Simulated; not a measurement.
Relaxation of a periodic cell of 17 atoms, Mg₈SiO₈ (host MgO, host structure Fm-3m, interstitial Si), to a largest force component of 0.03 eV/Å in at most 60 steps.

Theory: DFT LDA, scalar-relativistic, plane waves, PAW. Settings: PAW set soft_1, cutoff 420 eV, k mesh 2x2x2, fermi-dirac smearing 0.05 eV, no spin polarisation.

```xyz
17
Lattice="0.0000 4.1899 4.1899 4.1899 0.0000 4.1899 4.1899 4.1899 0.0000" Properties=species:S:1:pos:R:3:forces:R:3
Mg 0.000 0.000 0.000 0.30 0.25 0.33
O 2.095 2.095 2.095 0.03 0.02 0.03
Mg 2.095 2.095 0.000 -0.25 -0.29 0.27
O 4.190 4.190 2.095 -0.02 -0.03 0.02
Mg 2.095 0.000 2.095 -0.33 0.28 -0.30
O 4.190 2.095 4.190 -0.03 0.02 -0.03
Mg 4.190 2.095 2.095 -7.65 8.03 7.48
O 6.285 4.190 4.190 2.64 -2.49 -2.70
Mg 0.000 2.095 2.095 0.27 -0.33 -0.25
O 2.095 4.190 4.190 0.02 -0.03 -0.02
Mg 2.095 4.190 2.095 9.19 -8.75 8.95
O 4.190 6.285 4.190 -2.49 2.62 -2.57
Mg 2.095 2.095 4.190 6.90 7.21 -7.06
O 4.190 4.190 6.285 -2.74 -2.61 2.67
Mg 4.190 4.190 4.190 -8.35 -7.99 -8.57
O 6.285 6.285 6.285 2.57 2.68 2.49
Si 5.235 5.194 5.260 -0.05 1.40 -0.74
```

Task: Where does it end, and by what steps?

Result: The run converged. Limits of this set-up: coarse k mesh, PAW files made for another functional, a small cell, in which the defect meets its images. After 16 steps the energy has fallen by 13.698 eV; Mg11 moved furthest, 1.08 Å. The start is strongly strained (largest force component 9 eV/Å), so its close contacts needn't be bonds. Parted: O8–Mg11 (2.09 → 3.02 Å), Mg11–O14 (2.09 → 3.02 Å), Mg11–O16 (2.09 → 3.06 Å), O12–Si17 (1.85 → 2.98 Å). Joined: Mg3–Si17 (3.44 → 2.71 Å), O6–Mg11 (3.63 → 2.29 Å), Mg9–Si17 (3.43 → 2.72 Å).

```tsv
step	energy less start (eV)	largest force component (eV/Å)	accepted
0	0.0000	9.188	yes
1	-7.2024	3.976	yes
2	-10.0111	1.019	yes
3	-10.2667	1.202	yes
4	-11.0555	2.325	yes
5	-11.5591	1.916	yes
6	-12.4746	1.074	yes
7	-13.0540	1.474	yes
8	-13.4715	0.677	yes
9	-13.5952	0.524	yes
10	-13.6733	0.380	yes
11	-13.6836	0.216	yes
12	-13.6929	0.150	yes
13	-13.6966	0.080	yes
14	-13.6975	0.030	yes
15	-13.6978	0.052	yes
16	-13.6980	0.021	yes
```

```xyz
17
Lattice="0.0000 4.1899 4.1899 4.1899 0.0000 4.1899 4.1899 4.1899 0.0000" Properties=species:S:1:pos:R:3
Mg -0.022 0.117 -0.021
O 2.073 1.910 2.075
Mg 1.998 2.216 -0.074
O 4.269 4.290 2.053
Mg 2.052 0.019 2.054
O 4.047 2.279 4.049
Mg 4.265 2.064 1.946
O 6.406 4.190 3.978
Mg -0.076 2.216 2.000
O 2.050 4.290 4.270
Mg 2.687 3.513 2.688
O 4.042 6.556 4.044
Mg 1.943 2.066 4.265
O 3.977 4.190 6.405
Mg 3.989 4.661 3.994
O 6.285 6.460 6.286
Si 5.530 4.437 5.528
```

The run took 58 s on 1 thread of Arm Neoverse V2 (shared host), peak memory 0.39 GiB.
